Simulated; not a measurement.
# Li4NCl: a trial structure relaxed, part 2 of 2

Aim: relax Li4NCl from this start, structure listed in a database for this formula (R-3m, No. 166), and see where it ends.

DFT PBE, scalar-relativistic, plane waves, PAW.

## Step 3: The relaxation

input.yaml reads:

```yaml
crystal:
  lattice:
    - [1.8106431155, 1.0453752901, 6.5256413526]
    - [-1.8106431155, 1.0453752901, 6.5256413526]
    - [0.0, -2.0907505803, 6.5256413526]
  atoms:
    - { symbol: Li, position: [0.9025201, 0.9025201, 0.9025201] }
    - { symbol: Li, position: [0.0974799, 0.0974799, 0.0974799] }
    - { symbol: Li, position: [0.65554547, 0.65554547, 0.65554547] }
    - { symbol: Li, position: [0.34445453, 0.34445453, 0.34445453] }
    - { symbol: "N", position: [0.0, 0.0, 0.0] }
    - { symbol: Cl, position: [0.5, 0.5, 0.5] }
basis:
  ecutwfc: 420
kpoints:
  mp_grid: { grid: [12, 12, 12] }
hamiltonian:
  xc: pbe
scf:
  occupations: { method: gaussian, width: 0.02 }
output:
  forces: true
  stress: true
  eigenvalues: true
  write_density: true
  write_potential: true
  elf: true
  volumetric_format: npy
relax:
  adjacent_minimum: "off"
  f_tol: 0.01
  max_steps: 80
  cell: { stress_tol: 0.05 }
```

The run is started by

```
$ dft run input.yaml --threads 1 --pin off --max-ram 2560MiB --backend cpu --events-out ev --progress --plain --runs-dir out
```

The program printed:

```text
Warning: RAYON_NUM_THREADS=1 ignored (pool sized by the plan → 1); use --threads N
basis.fft_grid_basis auto: the FFT boxes are laid along the combinations [[1, -1, 0], [0, 1, 0], [0, -1, 1]] of the cell's own vectors, 3.621, 6.852 and 3.621 Å long. The dense box has 25×48×25 points. Along the cell's own vectors, as sized, it would have 48×48×48, 3.69 times as many. Of the 12 symmetry operations that the crystal satisfies within crystal.symmetry.tolerance (time reversal apart; of a slab, those that keep its plane) the dense box along the cell's own vectors carries 12, and the one as laid loses 8 of those. basis.fft_grid_basis: typed keeps the cell's own vectors: state it where this run's energies or levels are differenced outside the engine with another run's, or held beside a run that keeps those vectors. Those combinations have planes normal to reciprocal vector 3, as the cell's own vectors have. Each planar average written beside output.write_density, output.write_potential has a row for each plane of the box: 25. The volumetric files lie along those combinations, not along the cell's own vectors: a cube or XSF file states them, and fields.json those of NumPy files.
Engine: dft, aarch64-unknown-linux-gnu
Pseudopotentials: kind: paw
Pseudopotential: Li, paw, valence charge 3, recommended cutoff 420 eV (normal), Li.paw
Pseudopotential: N, paw, valence charge 5, recommended cutoff 420 eV (normal), N.paw
Pseudopotential: Cl, paw, valence charge 7, recommended cutoff 420 eV (normal), Cl.paw
Functional definition: PBE
  parameter kappa = 0.804
  parameter beta = 0.06672455060314922
  exchange = pbe_x(kappa = kappa, mu = beta*pi^2/3)
  correlation = pbe_c(beta = beta)
Crystal: 6 atoms, lattice volume = 74.110 Å³
Basis set: ecut = 420 eV, 1437 PW (Γ), FFT grids on a1−a2, a2, −a2+a3, exchange–correlation on 50×96×50 points (8 copies of the dense FFT grid, shifted against one another)
Bands: 18, of which v1, the nominal top of the filled ones, is band 12 counted from 1 (11 counted from 0)
Symmetry: 12 space group operations
Space group: R-3m (ITA 166), of the structure as read, at distance tolerance 4.2e-5 Å
k-points: 189 of 1728
Non-local potential: Li, projectors of the file, l = 0: 3, l = 1: 2, l = 2: 1
Non-local potential: N, projectors of the file, l = 0: 2, l = 1: 2, l = 2: 1
Non-local potential: Cl, projectors of the file, l = 0: 2, l = 1: 2, l = 2: 2
PAW form: soft (Blöchl's): semilocal exchange-correlation on the pseudo side does not see the compensation charge
PAW one-centre angular grid: Li, 110 points (default); XC on 64 Gauss nodes
PAW one-centre angular grid: N, 110 points (default); XC on 64 Gauss nodes
PAW one-centre angular grid: Cl, 110 points (default); XC on 64 Gauss nodes
Initial density: superposition of atomic densities (neutral atoms: chi_scale 0, normalization atom), corrected by the library's trained network
Initial wavefunctions: pseudopotential atomic-orbital guess
Functional: x = pbe(κ = 0.804, μ = 0.2195149727645171), c = pbe(β = 0.06672455060314922)
SCF iter   1: F=—  HF=-2287.501745 eV  |F-HF|=—  |Δ(HF+E_count)|=         —  Δρ=1.11e-3  dr2=2.11e-3  ethr=1.77e-3  ⟨swp⟩=6.3  Hψ=16713  notcnv=0
preconditioner: auto → none  [insulator: Δε(μ)=1.860 eV  Ē_g=11.536 eV  σ=0.020 eV  W_gap=1.00  n_scr=16 (ndim 8)  ℏωp=17.3 eV  f_vac=0.000  D(μ)=0.00/eV (n_scr^D=0)  ε∞_Penn≈3.2]
SCF iter   2: F=—  HF=-2287.501414 eV  |F-HF|=—  |Δ(HF+E_count)|=   3.31e-4  Δρ=4.44e-4  dr2=3.68e-4  ethr=8.78e-6  ⟨swp⟩=2.1  Hψ=6379  notcnv=0  defer=153
SCF iter   3: F=—  HF=-2287.501476 eV  |F-HF|=—  |Δ(HF+E_count)|=   6.13e-5  Δρ=1.76e-4  dr2=1.98e-5  ethr=1.53e-6  ⟨swp⟩=2.0  Hψ=4380  notcnv=0  defer=153
SCF iter   4: F=—  HF=-2287.501563 eV  |F-HF|=—  |Δ(HF+E_count)|=   8.79e-5  Δρ=4.34e-5  dr2=1.26e-6  ethr=8.26e-8  ⟨swp⟩=2.0  Hψ=4191  notcnv=0  defer=156
SCF iter   5: F=—  HF=-2287.501564 eV  |F-HF|=—  |Δ(HF+E_count)|=   6.21e-7  Δρ=1.23e-5  dr2=1.17e-7  ethr=5.24e-9  ⟨swp⟩=2.0  Hψ=4495  notcnv=0  defer=156
SCF iter   6: F=-2287.501564 eV  HF=-2287.501564 eV  |F-HF|=7.14e-9  |Δ(HF+E_count)|=   4.02e-8  Δρ=3.69e-6  dr2=1.02e-8  ethr=4.17e-10  ⟨swp⟩=10.7  Hψ=19115  notcnv=0
SCF 1 converged in 6 iterations: F = -2287.501564 eV  dr2 = 1.02e-8
relax step   1: F+E_penalty+E_count = -2287.50156393 eV  Δ(F+E_penalty+E_count) = +0.000e0 eV  max|allowed force component| = 7.781e-2 eV/Å  Δτ_max = 0.0000 Å  P = +1.201 GPa  Ω = 74.110 Å³  (6 SCF iters, dr2 threshold 1.00e-7 eV, accepted)
Crystal: 6 atoms, lattice volume = 75.278 Å³
Basis set: ecut = 420 eV, 1457 PW (Γ), FFT grids on a1−a2, a2, −a2+a3, exchange–correlation on 50×96×50 points (8 copies of the dense FFT grid, shifted against one another)
Initial density: handed on by an earlier stage of this run
Initial wavefunctions: those handed on with the density
iter 1 solved again at ethr=2.73e-5 eV; its pass at ethr=3.10e-3 eV (dr2=6.56e-3 eV) is discarded
SCF iter   1: F=—  HF=-2287.510123 eV  |F-HF|=—  |Δ(HF+E_count)|=         —  Δρ=1.87e-3  dr2=6.56e-3  ethr=2.73e-5  ⟨swp⟩=1.7  Hψ=19952  notcnv=0
preconditioner: auto → none  [insulator: Δε(μ)=1.754 eV  Ē_g=9.882 eV  σ=0.020 eV  W_gap=1.00  n_scr=16 (ndim 8)  ℏωp=16.0 eV  f_vac=0.000  D(μ)=0.00/eV (n_scr^D=0)  ε∞_Penn≈3.6]
SCF iter   2: F=—  HF=-2287.508694 eV  |F-HF|=—  |Δ(HF+E_count)|=   1.43e-3  Δρ=7.68e-4  dr2=1.18e-3  ethr=2.73e-5  ⟨swp⟩=2.0  Hψ=4533  notcnv=0
SCF iter   3: F=—  HF=-2287.508389 eV  |F-HF|=—  |Δ(HF+E_count)|=   3.05e-4  Δρ=1.41e-4  dr2=9.80e-6  ethr=4.90e-6  ⟨swp⟩=2.2  Hψ=5189  notcnv=0
SCF iter   4: F=—  HF=-2287.508462 eV  |F-HF|=—  |Δ(HF+E_count)|=   7.28e-5  Δρ=4.05e-5  dr2=1.12e-6  ethr=4.08e-8  ⟨swp⟩=2.0  Hψ=4538  notcnv=0
iter 5 did not close the SCF: its close was put off for the readings that it lacked (scf_convergence_deferred on its scf_iter line)
SCF iter   5: F=-2287.508462 eV  HF=-2287.508462 eV  |F-HF|=7.09e-9  |Δ(HF+E_count)|=   3.19e-7  Δρ=6.52e-6  dr2=2.68e-8  ethr=4.68e-9  ⟨swp⟩=2.3  Hψ=4609  notcnv=0
SCF iter   6: F=-2287.508462 eV  HF=-2287.508462 eV  |F-HF|=1.45e-10  |Δ(HF+E_count)|=   1.20e-8  Δρ=8.81e-7  dr2=4.07e-10  ethr=1.12e-10  ⟨swp⟩=4.9  Hψ=16743  notcnv=0
SCF 2 converged in 6 iterations: F = -2287.508462 eV  dr2 = 4.07e-10
relax step   2: F+E_penalty+E_count = -2287.50846216 eV  Δ(F+E_penalty+E_count) = -6.898e-3 eV  max|allowed force component| = 7.684e-3 eV/Å  Δτ_max = 0.0180 Å  P = +0.615 GPa  Ω = 75.278 Å³  energy of the carried Pulay correction = -8.875e-4 eV  (6 SCF iters, dr2 threshold 6.00e-7 eV, accepted)
Crystal: 6 atoms, lattice volume = 76.293 Å³
iter 1 solved again at ethr=2.77e-5 eV; its pass at ethr=3.10e-3 eV (dr2=6.65e-3 eV) is discarded
SCF iter   1: F=—  HF=-2287.511490 eV  |F-HF|=—  |Δ(HF+E_count)|=         —  Δρ=1.83e-3  dr2=6.57e-3  ethr=2.77e-5  ⟨swp⟩=1.4  Hψ=17743  notcnv=0
preconditioner: auto → none  [insulator: Δε(μ)=1.766 eV  Ē_g=9.821 eV  σ=0.020 eV  W_gap=1.00  n_scr=16 (ndim 8)  ℏωp=15.9 eV  f_vac=0.000  D(μ)=0.00/eV (n_scr^D=0)  ε∞_Penn≈3.6]
SCF iter   2: F=—  HF=-2287.509994 eV  |F-HF|=—  |Δ(HF+E_count)|=   1.50e-3  Δρ=5.47e-4  dr2=9.98e-4  ethr=2.74e-5  ⟨swp⟩=2.0  Hψ=4564  notcnv=0
SCF iter   3: F=—  HF=-2287.509659 eV  |F-HF|=—  |Δ(HF+E_count)|=   3.34e-4  Δρ=1.08e-4  dr2=1.17e-5  ethr=4.16e-6  ⟨swp⟩=2.0  Hψ=4930  notcnv=0
SCF iter   4: F=—  HF=-2287.509726 eV  |F-HF|=—  |Δ(HF+E_count)|=   6.64e-5  Δρ=3.07e-5  dr2=6.11e-7  ethr=4.86e-8  ⟨swp⟩=2.0  Hψ=4394  notcnv=0
iter 5 did not close the SCF: its close was put off for the readings that it lacked (scf_convergence_deferred on its scf_iter line)
SCF iter   5: F=-2287.509726 eV  HF=-2287.509726 eV  |F-HF|=8.97e-10  |Δ(HF+E_count)|=   3.21e-7  Δρ=3.70e-6  dr2=1.01e-8  ethr=2.55e-9  ⟨swp⟩=2.5  Hψ=4867  notcnv=0
SCF iter   6: F=-2287.509726 eV  HF=-2287.509726 eV  |F-HF|=1.04e-10  |Δ(HF+E_count)|=   2.06e-9  Δρ=5.23e-7  dr2=1.30e-10  ethr=4.21e-11  ⟨swp⟩=4.4  Hψ=16313  notcnv=0
SCF 3 converged in 6 iterations: F = -2287.509726 eV  dr2 = 1.30e-10
relax step   3: F+E_penalty+E_count = -2287.50972610 eV  Δ(F+E_penalty+E_count) = -1.264e-3 eV  max|allowed force component| = 4.268e-3 eV/Å  Δτ_max = 0.0049 Å  P = +0.038 GPa  Ω = 76.293 Å³  energy of the carried Pulay correction = -1.648e-3 eV  (6 SCF iters, dr2 threshold 6.00e-7 eV, accepted)
Crystal: 6 atoms, lattice volume = 76.353 Å³
iter 1 solved again at ethr=4.57e-8 eV; its pass at ethr=3.10e-3 eV (dr2=1.10e-5 eV) is discarded
SCF iter   1: F=—  HF=-2287.509654 eV  |F-HF|=—  |Δ(HF+E_count)|=         —  Δρ=1.09e-4  dr2=1.18e-5  ethr=4.57e-8  ⟨swp⟩=2.0  Hψ=19689  notcnv=0
preconditioner: auto → none  [insulator: Δε(μ)=1.855 eV  Ē_g=11.388 eV  σ=0.020 eV  W_gap=1.00  n_scr=16 (ndim 8)  ℏωp=17.0 eV  f_vac=0.000  D(μ)=0.00/eV (n_scr^D=0)  ε∞_Penn≈3.2]
SCF iter   2: F=—  HF=-2287.509713 eV  |F-HF|=—  |Δ(HF+E_count)|=   5.91e-5  Δρ=4.24e-5  dr2=1.83e-6  ethr=4.57e-8  ⟨swp⟩=2.3  Hψ=4393  notcnv=0
SCF iter   3: F=—  HF=-2287.509712 eV  |F-HF|=—  |Δ(HF+E_count)|=   7.15e-7  Δρ=4.83e-6  dr2=1.95e-8  ethr=7.63e-9  ⟨swp⟩=2.0  Hψ=4722  notcnv=0
iter 4 did not close the SCF: its close was put off for the readings that it lacked (scf_convergence_deferred on its scf_iter line)
SCF iter   4: F=-2287.509712 eV  HF=-2287.509712 eV  |F-HF|=3.97e-10  |Δ(HF+E_count)|=   1.16e-9  Δρ=1.40e-6  dr2=1.10e-9  ethr=8.14e-11  ⟨swp⟩=2.1  Hψ=3996  notcnv=0
iter 5 did not close the SCF: its close was put off for the readings that it lacked (scf_convergence_deferred on its scf_iter line)
SCF iter   5: F=-2287.509712 eV  HF=-2287.509712 eV  |F-HF|=1.18e-11  |Δ(HF+E_count)|=  5.51e-10  Δρ=2.21e-7  dr2=3.46e-11  ethr=4.59e-12  ⟨swp⟩=2.0  Hψ=4678  notcnv=0
SCF iter   6: F=-2287.509712 eV  HF=-2287.509712 eV  |F-HF|=9.09e-13  |Δ(HF+E_count)|=  2.18e-11  Δρ=4.21e-8  dr2=1.39e-12  ethr=1.00e-12  ⟨swp⟩=4.0  Hψ=13225  notcnv=0
SCF 4 converged in 6 iterations: F = -2287.509712 eV  dr2 = 1.39e-12
relax step   4: F+E_penalty+E_count = -2287.50971191 eV  Δ(F+E_penalty+E_count) = +1.420e-5 eV  max|allowed force component| = 2.682e-3 eV/Å  Δτ_max = 0.0003 Å  P = +0.005 GPa  Ω = 76.353 Å³  energy of the carried Pulay correction = -1.693e-3 eV  (6 SCF iters, accepted)
Initial wavefunctions: pseudopotential atomic-orbital guess (no wavefunctions were taken with the density)
iter 1 solved again at ethr=2.69e-6 eV; its pass at ethr=3.10e-3 eV (dr2=6.46e-4 eV) is discarded
SCF iter   1: F=—  HF=-2287.511494 eV  |F-HF|=—  |Δ(HF+E_count)|=         —  Δρ=1.30e-4  dr2=1.45e-6  ethr=2.69e-6  ⟨swp⟩=2.3  Hψ=23446  notcnv=0
eigensolver tolerance schedule: the retry pair's looser diagonalisation over-reported the residual by 444.24 of it (diagonalisation noise at 0.63 of the residual, at the tolerance the schedule requests for it); recorded, not acted on — ethr = c·dr2/N_el stays at c = 1.0e-1
preconditioner: auto → none  [insulator: Δε(μ)=1.860 eV  Ē_g=11.389 eV  σ=0.020 eV  W_gap=1.00  n_scr=16 (ndim 8)  ℏωp=17.0 eV  f_vac=0.000  D(μ)=0.00/eV (n_scr^D=0)  ε∞_Penn≈3.2]
SCF iter   2: F=—  HF=-2287.511656 eV  |F-HF|=—  |Δ(HF+E_count)|=   1.62e-4  Δρ=6.20e-5  dr2=1.97e-7  ethr=6.05e-9  ⟨swp⟩=2.0  Hψ=5673  notcnv=0
SCF iter   3: F=—  HF=-2287.511688 eV  |F-HF|=—  |Δ(HF+E_count)|=   3.24e-5  Δρ=1.29e-5  dr2=8.41e-9  ethr=8.19e-10  ⟨swp⟩=2.0  Hψ=4725  notcnv=0
SCF iter   4: F=—  HF=-2287.511690 eV  |F-HF|=—  |Δ(HF+E_count)|=   1.39e-6  Δρ=6.51e-7  dr2=7.63e-11  ethr=3.51e-11  ⟨swp⟩=2.0  Hψ=4725  notcnv=0
iter 5 did not close the SCF: its close was put off for the readings that it lacked (scf_convergence_deferred on its scf_iter line)
SCF iter   5: F=-2287.511690 eV  HF=-2287.511690 eV  |F-HF|=2.27e-12  |Δ(HF+E_count)|=  4.78e-10  Δρ=5.71e-8  dr2=1.11e-12  ethr=1.00e-12  ⟨swp⟩=2.0  Hψ=4743  notcnv=0
SCF iter   6: F=-2287.511690 eV  HF=-2287.511690 eV  |F-HF|=0.00e0  |Δ(HF+E_count)|=  3.64e-12  Δρ=9.76e-9  dr2=7.48e-14  ethr=1.00e-12  ⟨swp⟩=3.0  Hψ=12064  notcnv=0
SCF 5 converged in 6 iterations: F = -2287.511690 eV  dr2 = 7.48e-14
relax step   5: F+E_penalty+E_count = -2287.51168956 eV  Δ(F+E_penalty+E_count) = -1.978e-3 eV  max|allowed force component| = 2.673e-3 eV/Å  Δτ_max = 0.0000 Å  P = +0.044 GPa  Ω = 76.353 Å³  stress off target by 4.71e-2 GPa  SCF on the basis re-selected at this cell (its energy is not comparable with the rows above)  (6 SCF iters)
basis re-selected at this cell: Δ(F+E_penalty+E_count) = -1.978e-3 eV, ΔP = +0.039 GPa vs the last step (what re-selecting the basis moved, of the pressure what is left beyond the Pulay correction that the steps carried, after the strain that the cell walked since its last selection, with what the two solves' SCF thresholds leave and, on support functions, any second-order correction that the steps lacked; it is no measure of the basis error at this ecutwfc). This SCF's stress stands 4.71e-2 GPa from its target on what of the cell is left free (relax.cell.stress_tol is 5.00e-2 GPa) and its largest allowed force component is 2.67e-3 eV/Å (relax.f_tol is 1.00e-2 eV/Å): within both
SCF converged after 6 iterations
Free energy (F): -2287.511690 eV
Harris-Foulkes:  -2287.511690 eV  (|F-HF|=0.00e0)
Internal energy: -2287.511690 eV  (E = F + TS)
E sigma→0 (E₀):  -2287.511690 eV
Fermi energy:    4.817182 eV
--- Per-component energies (eV) ---
  E_band       = -359.810019
  E_kinetic    = 381.440188
  E_local      = -970.098587  (includes V_loc(G=0)·N_el)
  E_nonlocal   = -58.612087
  E_hartree    = 305.169226
  E_xc         = -212.418641
  E_vxc        = -256.706378  (∫ρ·V_xc dr)
  E_paw        = -870.312828  (= ΣΔE_a)
  E_vpaw       = -66.171806  (= ΣTr[D̂ρ^β])
  E_aug_tail   = 0.000193  (compensation charges beyond the density's cutoff)
  E_ewald      = -862.679153
  E_smearing   = -0.000000  (= −TS)
  E_closure    = -0.000000  (closes the sum)
  Σ components = -2287.511690   (vs F -2287.511690, Δ=0.00e0)
--- Forces (eV/Å), atoms counted from 1 ---
  atom   1  Li     0.00000000     0.00000000    -0.00081154
  atom   2  Li    -0.00000000    -0.00000000     0.00081154
  atom   3  Li    -0.00000000     0.00000000    -0.00267274
  atom   4  Li     0.00000000    -0.00000000     0.00267274
  atom   5  N      0.00000000     0.00000000    -0.00000000
  atom   6  Cl     0.00000000    -0.00000000    -0.00000000
  max |Σ_I F_I| component: 1.01e-18 eV/Å
--- Stress (GPa, compression-positive) ---
        0.043047       0.000000       0.000000
        0.000000       0.043047      -0.000000
        0.000000      -0.000000       0.047141
  P = ⅓ Tr σ = 0.0444 GPa (0.444 kbar)
--- Band table (eV; the first three rows and the last of 189) ---
  k-point 0: bands = ["-41.6665", "-41.6632", "-40.5914", "-40.3105", "-13.0582", "-7.5492", "-1.7615", "-0.1334", "-0.1334", "2.3733", "3.8878", "3.8878", "5.8159", "8.1154", "9.5063", "10.5882", "10.5882", "11.3133"]
  k-point 1: bands = ["-41.6663", "-41.6631", "-40.5871", "-40.3146", "-13.0346", "-7.5424", "-1.7306", "-0.3286", "-0.1745", "2.4062", "3.6809", "3.8066", "6.0572", "8.3305", "9.2747", "10.5491", "10.7224", "11.3608"]
  k-point 2: bands = ["-41.6657", "-41.6629", "-40.5745", "-40.3268", "-12.9689", "-7.5234", "-1.6450", "-0.8117", "-0.2835", "2.5028", "3.2329", "3.5994", "6.5785", "8.7438", "8.9108", "10.4070", "11.0338", "11.2551"]
  k-point 188: bands = ["-41.6657", "-41.6640", "-40.5914", "-40.3105", "-13.0582", "-7.5605", "-1.5729", "-0.1322", "-0.1322", "1.7919", "3.8700", "3.8700", "6.7305", "7.8235", "9.2126", "10.8441", "10.8441", "11.6447"]
--- Relaxed structure (4 steps of the walk, 4 accepted, 1 SCFs on fresh bases) ---
  F+E_penalty+E_count = -2287.51168956 eV   max|allowed force component| = 2.673e-3 eV/Å   (the final SCF, on the basis selected at the relaxed cell)
  cell:  # Å, volume = 76.3529 Å³
    - [1.8241224681602721, 1.0531575980102599, 6.624096791105376]
    - [-1.8241224681602721, 1.0531575980102599, 6.624096791105376]
    - [8.400140741150982e-35, -2.1063151960712743, 6.624096791097306]
  atoms:
    - { symbol: Li, position: [0.9037059320096251, 0.9037059320096251, 0.903705932009625] }
    - { symbol: Li, position: [0.09629406799037488, 0.09629406799037488, 0.09629406799037486] }
    - { symbol: Li, position: [0.6558004506299983, 0.6558004506299983, 0.6558004506299983] }
    - { symbol: Li, position: [0.3441995493700017, 0.3441995493700017, 0.34419954937000174] }
    - { symbol: N, position: [1.0153300779278073e-20, 1.0153300779278054e-20, 1.0153300778830874e-20] }
    - { symbol: Cl, position: [0.49999999999999994, 0.49999999999999994, 0.49999999999999994] }
```

Run time: 77 s. Hardware: 1 thread of Arm Neoverse V1, shared host; peak memory 0.5 GiB.

Relaxation path:

```
step  E - E(step 1) (eV/cell)  largest force component (eV/Å)  pressure (GPa)  volume (Å³)
   1                   0.0000                          0.0778            1.20        74.11
   2                  -0.0069                          0.0077            0.61        75.28
   3                  -0.0082                          0.0043            0.04        76.29
   4                  -0.0081                          0.0027            0.01        76.35
   5                  -0.0101                          0.0027            0.04        76.35
```

Step 1 is the start. Step 5 repeats the geometry before it on a plane-wave basis chosen anew for that cell, so its energy need not be comparable with the rows above.

Lengths and angles in the start's conventional setting:

|  | before | after | change |
| --- | --- | --- | --- |
| a (Å) | 3.621 | 3.648 | +0.7 % |
| b (Å) | 3.621 | 3.648 | +0.7 % |
| c (Å) | 19.577 | 19.872 | +1.5 % |
| volume (Å³/atom) | 12.35 | 12.73 | +3.0 % |
| shortest distance (Å) | 1.908 | 1.914 | +0.3 % |
| space group (0.01 Å) | R-3m | R-3m | same |

Forces and stress were held to the start's 12 operations: a distortion of lower symmetry was not tested.

The maps below are laid out on this run's own conventional cell (a, b, c = 3.648, 3.648, 19.872 Å).

Density in a lattice plane of the grid's cell (edges 3.65 and 19.87 Å, at 0.000 of the third edge), which holds Li and N and Cl.

Ten even steps from ' ' (0.02 e/Å³) to '@' (8.57 e/Å³):
```
            
@@          
            
            
            
            
@@          
            
            
  ..      ..
            
            
@@          
            
            
            
            
@@          
            
==..      ..
```
Columns run along the first of these edges and rows up along the second, over one cell in 6 and 20 even steps from the bottom left corner. Atoms in the plane (fractional): Li at (1.00, 0.90), Li at (1.00, 0.10), Li at (1.00, 0.66), Li at (1.00, 0.34), N at (0.00, 0.00), Cl at (1.00, 0.50).

ELF in the same plane.

Values, 12 rows by 6 columns:
```
0.84 0.08 0.06 0.06 0.06 0.07
0.02 0.16 0.72 0.83 0.73 0.16
0.05 0.06 0.06 0.05 0.06 0.06
0.99 0.06 0.60 0.67 0.60 0.05
0.18 0.10 0.06 0.05 0.06 0.10
0.18 0.85 0.73 0.05 0.73 0.85
0.18 0.10 0.06 0.05 0.06 0.10
0.99 0.05 0.60 0.67 0.60 0.06
0.05 0.06 0.06 0.05 0.06 0.06
0.02 0.16 0.73 0.83 0.72 0.16
0.84 0.07 0.06 0.06 0.06 0.08
0.01 0.81 0.60 0.06 0.60 0.81
```
Columns run along the first of these edges and rows up along the second, over one cell in 6 and 12 even steps from the bottom left corner. Atoms in the plane (fractional): Li at (1.00, 0.90), Li at (1.00, 0.10), Li at (1.00, 0.66), Li at (1.00, 0.34), N at (0.00, 0.00), Cl at (1.00, 0.50).

Both are smooth fields of the valence electrons: close to the nuclei they are not physical.

The highest ELF values outside the cores: 0.88 in the shell around Cl, 0.8 Å from Cl; 0.84 in the shell around N, 0.7 Å from N.

## Step 4: Results

This closing draws on all 2 parts. Changes of volume or cell count from the first structure of part 1.

Formation energies count from the elements, computed with the same settings in runs not shown here.

| quantity | value |
| --- | --- |
| cell (conventional) | a = 3.648 Å, b = 3.648 Å, c = 19.872 Å, α = 90.00°, β = 90.00°, γ = 120.00° |
| space group | R-3m (No. 166) |
| volume | 12.73 Å³/atom |
| gap on the mesh | 1.86 eV |
| formation energy from the elements | -0.885 eV/atom |

In words: The space group stayed R-3m, and from the first guess the volume went from 12.35 to 12.73 Å³/atom. With -0.88 eV/atom it lies under the elements, which doesn't yet make it stable against other compounds of them.

These are semilocal Kohn-Sham gaps, which aren't the measured quantity. Such gaps usually fall short of the measured ones.
